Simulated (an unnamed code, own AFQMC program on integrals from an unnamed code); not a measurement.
# VCO+ (singlet): quantum Monte Carlo beside coupled cluster at angle V1–C2–O3 = 180.0°, def2-SVP

Aim: compute VCO+ (singlet) with auxiliary-field quantum Monte Carlo on the same integrals as coupled cluster, and set the energies side by side.

Program: unnamed code, Gaussian basis, and an in-house AFQMC program on its integrals; all values are calculated. Level of theory: def2-SVP, frozen cores. These are calculated values, not measurements.

To be run: PBE (unrestricted); CCSD(T) on RHF; r2SCAN (unrestricted); CCSDT(Q) on RHF; PBE0 (unrestricted); B3LYP (unrestricted); wB97M-V (unrestricted); B2PLYP (unrestricted); Phaseless AFQMC, CISD trial on RHF; Phaseless AFQMC, single-determinant trial on RHF; Free-projection AFQMC, CISD trial on RHF; UHF; CCSD(T) on UHF; CCSDT(Q) on UHF; Phaseless AFQMC, CISD trial on UHF; Phaseless AFQMC, single-determinant trial on UHF; Free-projection AFQMC, CISD trial on UHF.

7 further runs of the same task are left out: 1 for a known fault of the program, 6 that didn't finish.

### 1 The system

The geometry derives from a PBE0/def2-TZVP stationary point (not a proven minimum). One angle is set to the value named; bond lengths are kept.

3 atoms, charge 1, spin multiplicity 1.

Atoms are counted from 1 here; the program's logs count them from 0.

Bond lengths: V1–C2 1.931 Å, C2–O3 1.132 Å. Angles: V1–C2–O3 180.0°.

### 2 PBE (unrestricted)

Input file in.yaml:

```yaml
crystal:
  periodic: [false, false, false]
  atoms:
    - {symbol: V, position_ang: [0.000000, 0.000000, 1.664933]}
    - {symbol: C, position_ang: [0.000000, 0.000000, -0.266567]}
    - {symbol: O, position_ang: [0.000000, 0.000000, -1.398367]}
basis:
  gaussian: {orbitals: def2-SVP}
total_charge: 1
magnetization: {spin_polarized: true, initial_magnetization: 0}
hamiltonian: {xc: {name: PBE}}
output: {orbitals: {seedname: orbitals}}
```

Command:

```
> dft run in.yaml --threads 1 --pin off --events-out ev --progress --plain --max-ram 5632MiB --backend cpu
```

Standard output:

```text
Functional definition: PBE
  name "PBE"
  cite "Perdew, Burke & Ernzerhof, Phys. Rev. Lett. 77, 3865 (1996) doi:10.1103/PhysRevLett.77.3865"
  parent pbe
  parameter kappa = 0.804
  parameter beta = 0.06672455060314922
  exchange = pbe_x(kappa = kappa, mu = beta*pi^2/3)
  correlation = pbe_c(beta = beta)
683 factors; their error is unknown
mean field evaluation 1: about -28698.5305 eV, gradient 1.1e2 eV
mean field evaluation 2: about -27610.6925 eV, gradient 2.5e2 eV
mean field evaluation 4: about -28504.2502 eV, gradient 2.7e2 eV
mean field evaluation 8: about -28745.3593 eV, gradient 6.3e-2 eV
mean field evaluation 16: about -28746.5553 eV, gradient 3.9e-1 eV
mean field evaluation 32: about -28745.3352 eV, gradient 6.9e-4 eV
mean field evaluation 64: about -28743.1618 eV, gradient 9.5e-1 eV
mean field evaluation 96: about -28746.1341 eV, gradient 1.4e-1 eV
mean field evaluation 128: about -28746.0894 eV, gradient 7.1e0 eV
mean field evaluation 160: about -28746.1136 eV, gradient 1.9e-1 eV
mean field -28746.59238150 eV, -1056.4177848799 hartree, gradient 1.4e-5 eV, S^2 1.683983; 3 other end points of the search recorded, 0 dependent functions left out
reference -28746.59240566 eV, -1056.4177857680 hartree; 18, 18 occupied and 41, 41 virtual orbitals, 683 factors
Total energy: -28746.59240566 eV, -1056.4177857680 hartree
```

It took 20 s on 1 thread of AMD EPYC 7R13 (Zen 3), shared host; peak memory 1.6 GiB.

From the report: ⟨S²⟩ of the determinant 1.684 (pure singlet: 0.00). The determinant is far from a pure spin state, so its energy mixes those of several spin states (harmless only where they are near-degenerate, as at dissociation).

### 3 CCSD(T) on RHF

Edit in.yaml of step 2 so:

```diff
@@ -9,4 +9,3 @@
 total_charge: 1
-magnetization: {spin_polarized: true, initial_magnetization: 0}
-hamiltonian: {xc: {name: PBE}}
-output: {orbitals: {seedname: orbitals}}
+magnetization: {spin_polarized: false}
+correlation: {method: ccsd_t, electrons: outside_noble_gas, hamiltonian_folder: ham}
```

Command:

```
> dft run in.yaml --threads 1 --pin off --events-out ev --progress --plain --max-ram 16896MiB --backend cuda --devices 0, --max-vram 18GiB
```

Standard output (excerpt; [...] marks lines left out):

```text
Functional definition: HF
  name "HF"
  cite "Fock, Z. Phys. 61, 126 (1930) doi:10.1007/BF01340294"
  parent pbe
[...]
624 factors; integrals over basis functions are off by at most 9.1e-4 eV
[...]
mean field -28709.72364201 eV, -1055.0628836942 hartree, gradient 1.5e-6 eV, S^2 0.000000; 15 other end points of the search recorded, 0 dependent functions left out; unrestricted orbitals would lower it
[...]
determinant -28709.72364201 eV, -1055.0628836942 hartree, with singles and doubles -28720.16962877 eV, -1055.4467666272 hartree
determinant -28709.35531629 eV, -1055.0493479737 hartree, with singles and doubles -28719.80573608 eV, -1055.4333938172 hartree
determinant -28709.22041648 eV, -1055.0443904970 hartree, with singles and doubles -28719.99936657 eV, -1055.4405096066 hartree
[...]
determinant -28709.72364201 eV, -1055.0628836942 hartree, with singles and doubles -28720.20907508 eV, -1055.4482162522 hartree
determinant -28709.35531629 eV, -1055.0493479737 hartree, with singles and doubles -28719.82191102 eV, -1055.4339882356 hartree
determinant -28709.22041648 eV, -1055.0443904970 hartree, with singles and doubles -28720.08584767 eV, -1055.4436877286 hartree
[...]
unrestricted determinant -28711.01224544 eV, -1055.1102389969 hartree, S^2 1.7933
11 core orbitals not correlated: weight in the atoms' cores, before any rotation towards them, 0.998 or more for the frozen orbitals, at most 0.001 for the correlated occupied ones
reference -28709.72364201 eV, -1055.0628836942 hartree; 7, 7 occupied and 41, 41 virtual orbitals, 624 factors
second order -9.98694303 eV of doubles, -0.00000000 eV of singles
cycle   1  -10.48543742 eV  change   -4.3e-6 eV  update   7.4e-6
[...]
cycle   4  -10.48543690 eV  change    5.4e-6 eV  update   2.7e-6
perturbative correction -0.55879912 eV, -0.0205354889 hartree
Total energy: -28720.76787803 eV, -1055.4687518820 hartree
```

Wall time 30 s (1 × NVIDIA H100 80GB HBM3 with 1 thread of AMD EPYC 7R13 (Zen 3), shared host); peak host memory 1.6 GiB.

From the report: correlation -11.0442 eV; T1 0.057; largest double amplitude 0.06.

This run also writes the integrals to the folder ham.

### 4 r2SCAN (unrestricted)

Edit in.yaml of step 3 so:

```diff
@@ -9,3 +9,3 @@
 total_charge: 1
-magnetization: {spin_polarized: false}
-correlation: {method: ccsd_t, electrons: outside_noble_gas, hamiltonian_folder: ham}
+magnetization: {spin_polarized: true, initial_magnetization: 0}
+hamiltonian: {xc: {name: r2SCAN}}
```

Command:

```
> dft run in.yaml --threads 1 --pin off --events-out ev --progress --plain --max-ram 5632MiB --backend cpu
```

Standard output (excerpt; [...] marks lines left out):

```text
Functional definition: r2SCAN
  name "r2SCAN"
  cite "Furness, Kaplan, Ning, Perdew & Sun, J. Phys. Chem. Lett. 11, 8208 (2020) doi:10.1021/acs.jpclett.0c02405"
  cite "Furness, Kaplan, Ning, Perdew & Sun, J. Phys. Chem. Lett. 11, 9248 (2020) doi:10.1021/acs.jpclett.0c03077"
  parent r2scan
[...]
683 factors; their error is unknown
[...]
mean field -28753.84215148 eV, -1056.6842090126 hartree, gradient 6.2e-6 eV, S^2 1.727991; 9 other end points of the search recorded, 0 dependent functions left out
reference -28753.84215860 eV, -1056.6842092743 hartree; 18, 18 occupied and 41, 41 virtual orbitals, 683 factors
Total energy: -28753.84215860 eV, -1056.6842092743 hartree
```

It took 42 s on 1 thread of AMD EPYC 7R13 (Zen 3), shared host; peak memory 1.6 GiB.

From the report: ⟨S²⟩ of the determinant 1.728 (pure singlet: 0.00). The determinant is far from a pure spin state, so its energy mixes those of several spin states (harmless only where they are near-degenerate, as at dissociation).

### 5 CCSDT(Q) on RHF

Edit in.yaml of step 4 so:

```diff
@@ -9,3 +9,3 @@
 total_charge: 1
-magnetization: {spin_polarized: true, initial_magnetization: 0}
-hamiltonian: {xc: {name: r2SCAN}}
+magnetization: {spin_polarized: false}
+correlation: {method: ccsdt_q, electrons: outside_noble_gas}
```

Command:

```
> dft run in.yaml --threads 1 --pin off --events-out ev --progress --plain --max-ram 16896MiB --backend cuda --devices 0, --max-vram 18GiB
```

Standard output (excerpt; [...] marks lines left out):

```text
Functional definition: HF
  name "HF"
  cite "Fock, Z. Phys. 61, 126 (1930) doi:10.1007/BF01340294"
  parent pbe
[...]
1099 factors; integrals over basis functions are off by at most 2.2e-7 eV
[...]
mean field -28709.72368064 eV, -1055.0628851139 hartree, gradient 2.0e-6 eV, S^2 0.000000; 15 other end points of the search recorded, 0 dependent functions left out; unrestricted orbitals would lower it
[...]
determinant -28709.72368064 eV, -1055.0628851139 hartree, with singles and doubles -28720.16968076 eV, -1055.4467685379 hartree
determinant -28709.35535716 eV, -1055.0493494755 hartree, with singles and doubles -28719.80579240 eV, -1055.4333958871 hartree
determinant -28709.22045537 eV, -1055.0443919264 hartree, with singles and doubles -28719.99941708 eV, -1055.4405114627 hartree
[...]
determinant -28709.72368064 eV, -1055.0628851139 hartree, with singles and doubles -28720.20912730 eV, -1055.4482181714 hartree
determinant -28709.35535716 eV, -1055.0493494755 hartree, with singles and doubles -28719.82196728 eV, -1055.4339903029 hartree
determinant -28709.22045537 eV, -1055.0443919264 hartree, with singles and doubles -28720.08589762 eV, -1055.4436895642 hartree
[...]
unrestricted determinant -28711.01228809 eV, -1055.1102405643 hartree, S^2 1.7933
11 core orbitals not correlated: weight in the atoms' cores, before any rotation towards them, 0.998 or more for the frozen orbitals, at most 0.001 for the correlated occupied ones
reference -28709.72368064 eV, -1055.0628851139 hartree; 7, 7 occupied and 41, 41 virtual orbitals, 1099 factors
second order -9.98697772 eV of doubles, -0.00000000 eV of singles
cycle   1  -9.71968245 eV  change    2.7e-1 eV  update   1.6e-1
[...]
cycle  72  -11.12668229 eV  change   -8.5e-8 eV  update   2.4e-7
perturbative correction -0.11383627 eV, -0.0041834058 hartree
Total energy: -28720.96419920 eV, -1055.4759665518 hartree
```

It took 35 s on 1 × NVIDIA H100 80GB HBM3 with 1 thread of AMD EPYC 7R13 (Zen 3), shared host; peak host memory 1.6 GiB.

From the report: correlation -11.2405 eV; T1 0.072; largest double amplitude 0.09.

### 6 PBE0 (unrestricted)

Edit in.yaml of step 5 so:

```diff
@@ -9,3 +9,4 @@
 total_charge: 1
-magnetization: {spin_polarized: false}
-correlation: {method: ccsdt_q, electrons: outside_noble_gas}
+magnetization: {spin_polarized: true, initial_magnetization: 0}
+hamiltonian: {xc: {name: PBE0}}
+output: {orbitals: {seedname: orbitals}}
```

Command:

```
> dft run in.yaml --threads 1 --pin off --events-out ev --progress --plain --max-ram 5632MiB --backend cpu
```

Standard output (excerpt; [...] marks lines left out):

```text
Functional definition: PBE0
  name "PBE0"
  cite "Adamo & Barone, J. Chem. Phys. 110, 6158 (1999) doi:10.1063/1.478522"
  cite "Perdew, Burke & Ernzerhof, Phys. Rev. Lett. 77, 3865 (1996) doi:10.1103/PhysRevLett.77.3865"
  parent pbe
[...]
624 factors; integrals over basis functions are off by at most 9.1e-4 eV
[...]
mean field -28746.98042109 eV, -1056.4320450718 hartree, gradient 5.6e-6 eV, S^2 1.708097; 11 other end points of the search recorded, 0 dependent functions left out
reference -28746.98043845 eV, -1056.4320457097 hartree; 18, 18 occupied and 41, 41 virtual orbitals, 624 factors
Total energy: -28746.98043845 eV, -1056.4320457097 hartree
```

Wall time 26 s (1 thread of AMD EPYC 7R13 (Zen 3), shared host); peak memory 1.6 GiB.

From the report: ⟨S²⟩ of the determinant 1.708 (pure singlet: 0.00). The determinant is far from a pure spin state, so its energy mixes those of several spin states (harmless only where they are near-degenerate, as at dissociation).

### 7 B3LYP (unrestricted)

Edit in.yaml of step 6 so:

```diff
@@ -10,3 +10,2 @@
 magnetization: {spin_polarized: true, initial_magnetization: 0}
-hamiltonian: {xc: {name: PBE0}}
-output: {orbitals: {seedname: orbitals}}
+hamiltonian: {xc: {name: B3LYP}}
```

The command is unchanged.

Standard output (excerpt; [...] marks lines left out):

```text
Functional definition: B3LYP
  name "B3LYP"
  cite "Stephens, Devlin, Chabalowski & Frisch, J. Phys. Chem. 98, 11623 (1994) doi:10.1021/j100096a001"
  cite "Becke, Phys. Rev. A 38, 3098 (1988) doi:10.1103/PhysRevA.38.3098"
  cite "Lee, Yang & Parr, Phys. Rev. B 37, 785 (1988) doi:10.1103/PhysRevB.37.785"
  cite "Vosko, Wilk & Nusair, Can. J. Phys. 58, 1200 (1980) doi:10.1139/p80-159"
[...]
624 factors; integrals over basis functions are off by at most 9.1e-4 eV
[...]
mean field -28756.53142611 eV, -1056.7830380326 hartree, gradient 1.4e-5 eV, S^2 1.695169; 12 other end points of the search recorded, 0 dependent functions left out
reference -28756.53158383 eV, -1056.7830438286 hartree; 18, 18 occupied and 41, 41 virtual orbitals, 624 factors
Total energy: -28756.53158383 eV, -1056.7830438286 hartree
```

It took 27 s on 1 thread of AMD EPYC 7R13 (Zen 3), shared host; peak memory 1.6 GiB.

From the report: ⟨S²⟩ of the determinant 1.695 (pure singlet: 0.00). The determinant is far from a pure spin state, so its energy mixes those of several spin states (harmless only where they are near-degenerate, as at dissociation).

### 8 wB97M-V (unrestricted)

Edit in.yaml of step 7 so:

```diff
@@ -10,2 +10,3 @@
 magnetization: {spin_polarized: true, initial_magnetization: 0}
-hamiltonian: {xc: {name: B3LYP}}
+hamiltonian: {xc: {name: wB97M-V}}
+output: {orbitals: {seedname: orbitals}}
```

Same command.

Standard output (excerpt; [...] marks lines left out):

```text
Functional definition: wB97M-V
  name "wB97M-V"
  cite "Mardirossian & Head-Gordon, J. Chem. Phys. 144, 214110 (2016) doi:10.1063/1.4952647"
  cite "Becke, J. Chem. Phys. 107, 8554 (1997) doi:10.1063/1.475007"
  cite "Vydrov & Van Voorhis, J. Chem. Phys. 133, 244103 (2010) doi:10.1063/1.3521275"
  # Of w^i u^j: cxij and so on, Table III.
[...]
  gx(w, u) = 1 - cx + cx01*u + cx10*w
  gss(w, u) = css00 + css04*u^4 + css10*w + css20*w^2 + css43*w^4*u^3
  gos(w, u) = cos00 + cos10*w + (cos20 + cos21*u)*w^2 + (cos60 + cos61*u)*w^6
[...]
      + integral(e_c_pw_mod_opposite_spin*gos(b97_w_opposite, b97_u_opposite)) + vv10(b, c)
624 factors; integrals over basis functions are off by at most 9.1e-4 eV
111 factors; integrals over basis functions are off by at most 1.9e-4 eV
[...]
mean field -28753.47155206 eV, -1056.6705897350 hartree, gradient 4.7e-6 eV, S^2 1.601260; 13 other end points of the search recorded, 0 dependent functions left out
reference -28753.47158156 eV, -1056.6705908192 hartree; 18, 18 occupied and 41, 41 virtual orbitals, 624 factors
Total energy: -28753.47158156 eV, -1056.6705908192 hartree
```

Run time: 71 s. Hardware: 1 thread of AMD EPYC 7R13 (Zen 3), shared host; peak memory 1.6 GiB.

From the report: ⟨S²⟩ of the determinant 1.601 (pure singlet: 0.00). The determinant is far from a pure spin state, so its energy mixes those of several spin states (harmless only where they are near-degenerate, as at dissociation).

### 9 B2PLYP (unrestricted)

Edit in.yaml of step 8 so:

```diff
@@ -10,3 +10,3 @@
 magnetization: {spin_polarized: true, initial_magnetization: 0}
-hamiltonian: {xc: {name: wB97M-V}}
-output: {orbitals: {seedname: orbitals}}
+hamiltonian: {xc: {name: B2PLYP}}
+correlation: {electrons: outside_noble_gas}
```

Same command.

Standard output (excerpt; [...] marks lines left out):

```text
Functional definition: B2PLYP
  name "B2PLYP"
  cite "Grimme, J. Chem. Phys. 124, 034108 (2006) doi:10.1063/1.2148954"
  cite "Becke, Phys. Rev. A 38, 3098 (1988) doi:10.1103/PhysRevA.38.3098"
  cite "Lee, Yang & Parr, Phys. Rev. B 37, 785 (1988) doi:10.1103/PhysRevB.37.785"
[...]
624 factors; integrals over basis functions are off by at most 9.1e-4 eV
[...]
mean field -28742.64889960 eV, -1056.2728645933 hartree, gradient 3.0e-6 eV, S^2 1.740862; 14 other end points of the search recorded, 0 dependent functions left out
11 core orbitals not correlated: weight in the atoms' cores, before any rotation towards them, 0.999 or more for the frozen orbitals, at most 0.001 for the correlated occupied ones
reference -28742.64899620 eV, -1056.2728681431 hartree; 7, 7 occupied and 41, 41 virtual orbitals, 624 factors
second order -12.68797848 eV of doubles, -0.00000000 eV of singles
Total energy: -28746.07475039 eV, -1056.3987622875 hartree
```

Run time: 21 s. Hardware: 1 thread of AMD EPYC 7R13 (Zen 3), shared host; peak memory 1.6 GiB.

From the report: ⟨S²⟩ of the determinant 1.741 (pure singlet: 0.00). The determinant is far from a pure spin state, so its energy mixes those of several spin states (harmless only where they are near-degenerate, as at dissociation).

### 10 Phaseless AFQMC, CISD trial on RHF

It reads the integrals that the CCSD(T) run on this determinant wrote.

Command:

```
> afqmc ham --method phaseless --trial cisd --walkers 4000 --populations 20 --least-time 60 --time-step 0.005 --steps-per-block 50 --equilibration-blocks 40 --max-blocks 4000 --target-error 0.00022 --factor-cut 1e-05 --seed 1978 --release-times 0.24,0.6,1.2,1.8,2.6 --release-step 0.04 --release-every 3 --taylor-order 6
```

Standard output:

```text
orbitals 48  electrons 7 7  factors 407 of 624
reference energy -1055.06288369 Eh
CCSD correlation -0.38533256 Eh in 32 cycles, weight of the determinant in the CISD state 0.7697
energy of the start -1055.448210 Eh
 block  time / (1/Eh)  mean weight  energy / Eh
     1     0.250  1.0000  -1055.443590
     2     0.500  0.9999  -1055.448920
     3     0.750  0.9999  -1055.453541
     4     1.000  0.9994  -1055.457141
     5     1.250  1.0001  -1055.460008
     6     1.500  0.9999  -1055.461983
     7     1.750  1.0001  -1055.465423
     8     2.000  1.0004  -1055.468258
     9     2.250  0.9999  -1055.467439
    10     2.500  1.0002  -1055.467813
    13     3.250  1.0002  -1055.466861
    19     4.750  1.0005  -1055.472225
    25     6.250  1.0001  -1055.468837
    31     7.750  1.0003  -1055.470932
    37     9.250  0.9997  -1055.474221
    43    10.750  1.0001  -1055.473548
    49    12.250  1.0002  -1055.468398
    55    13.750  1.0003  -1055.474409
    61    15.250  1.0000  -1055.473500
    67    16.750  0.9997  -1055.474881
    73    18.250  0.9997  -1055.477772
    79    19.750  0.9998  -1055.466630
    85    21.250  0.9995  -1055.472172
    91    22.750  1.0001  -1055.473098
    97    24.250  1.0001  -1055.473876
   103    25.750  1.0000  -1055.473507
   109    27.250  1.0001  -1055.473390
   115    28.750  1.0000  -1055.471297
   121    30.250  0.9997  -1055.473206
   127    31.750  1.0004  -1055.475962
   133    33.250  0.9999  -1055.470528
   139    34.750  1.0000  -1055.476809
   145    36.250  1.0001  -1055.474603
   151    37.750  0.9999  -1055.472387
   157    39.250  0.9999  -1055.475809
   163    40.750  1.0001  -1055.471596
   169    42.250  1.0001  -1055.476379
   175    43.750  1.0002  -1055.474603
   181    45.250  0.9993  -1055.477121
   187    46.750  1.0000  -1055.477067
   193    48.250  0.9999  -1055.472722
   199    49.750  1.0007  -1055.472111
   205    51.250  1.0003  -1055.479551
   211    52.750  0.9994  -1055.473135
   217    54.250  1.0002  -1055.479846
   223    55.750  1.0001  -1055.472833
   229    57.250  1.0003  -1055.474165
   235    58.750  1.0003  -1055.472034
   241    60.250  1.0008  -1055.471550
   247    61.750  1.0001  -1055.472946
   253    63.250  0.9999  -1055.476957
error from the spread of 20 populations
released: time / (1/Eh)  energy / Eh  error  mean overlap
  0.24  -1055.474540  0.000303  1.0005
  0.60  -1055.475454  0.000365  0.9994
  1.20  -1055.476427  0.000540  0.9934
  1.80  -1055.475910  0.000566  0.9897
  2.60  -1055.476021  0.000644  0.9987
energy -1055.473737 +/- 0.000341 Eh
```

Energy -28720.9035 ± 0.0093 eV. Caveats: constraint bias not in the error; error above the target.

### 11 Phaseless AFQMC, single-determinant trial on RHF

It reads the integrals that the CCSD(T) run on this determinant wrote.

Command:

```
> afqmc ham --method phaseless --trial hf --walkers 4000 --populations 20 --least-time 40 --time-step 0.005 --steps-per-block 20 --equilibration-blocks 160 --max-blocks 4000 --target-error 0.0011 --factor-cut 1e-05 --seed 3922 --taylor-order 6
```

Standard output:

```text
orbitals 48  electrons 7 7  factors 407 of 624
reference energy -1055.06288369 Eh
CCSD correlation -0.38533256 Eh in 32 cycles, weight of the determinant in the CISD state 0.7697
energy of the start -1055.062884 Eh
 block  time / (1/Eh)  mean weight  energy / Eh
     1     0.100  1.0022  -1055.172929
     2     0.200  1.0027  -1055.246437
     3     0.300  1.0026  -1055.292437
     4     0.400  1.0026  -1055.328577
     5     0.500  1.0023  -1055.356842
     6     0.600  1.0015  -1055.371190
     7     0.700  1.0013  -1055.388436
     8     0.800  1.0010  -1055.399424
     9     0.900  1.0008  -1055.403460
    10     1.000  1.0010  -1055.418119
    11     1.100  1.0011  -1055.427942
    21     2.100  0.9999  -1055.437970
    31     3.100  0.9996  -1055.455601
    41     4.100  1.0004  -1055.465034
    51     5.100  0.9995  -1055.473324
    61     6.100  0.9998  -1055.471811
    71     7.100  0.9998  -1055.471079
    81     8.100  1.0003  -1055.472991
    91     9.100  1.0000  -1055.479798
   101    10.100  1.0000  -1055.482647
   111    11.100  0.9999  -1055.469348
   121    12.100  0.9999  -1055.497015
   131    13.100  1.0000  -1055.489055
   141    14.100  1.0002  -1055.471602
   151    15.100  0.9998  -1055.485088
   161    16.100  1.0000  -1055.486245
   171    17.100  1.0001  -1055.477026
   181    18.100  0.9994  -1055.481595
   191    19.100  1.0005  -1055.487859
   201    20.100  0.9998  -1055.476637
   211    21.100  0.9998  -1055.483276
   221    22.100  1.0000  -1055.480826
   231    23.100  1.0001  -1055.482288
   241    24.100  1.0004  -1055.478247
   251    25.100  1.0000  -1055.477513
   261    26.100  0.9998  -1055.484316
   271    27.100  0.9996  -1055.478125
   281    28.100  0.9995  -1055.475256
   291    29.100  1.0000  -1055.479603
   301    30.100  1.0000  -1055.485071
   311    31.100  0.9999  -1055.481011
   321    32.100  1.0000  -1055.494191
   331    33.100  1.0003  -1055.475777
   341    34.100  1.0006  -1055.485029
   351    35.100  1.0004  -1055.478683
   361    36.100  1.0004  -1055.486539
   371    37.100  0.9997  -1055.481840
   381    38.100  0.9994  -1055.476667
   391    39.100  0.9994  -1055.478191
error from the spread of 20 populations
energy -1055.482672 +/- 0.001098 Eh
```

Energy -28721.1467 ± 0.0299 eV. Caveats: constraint bias not in the error.

(Part 1 of 2 ends here.)
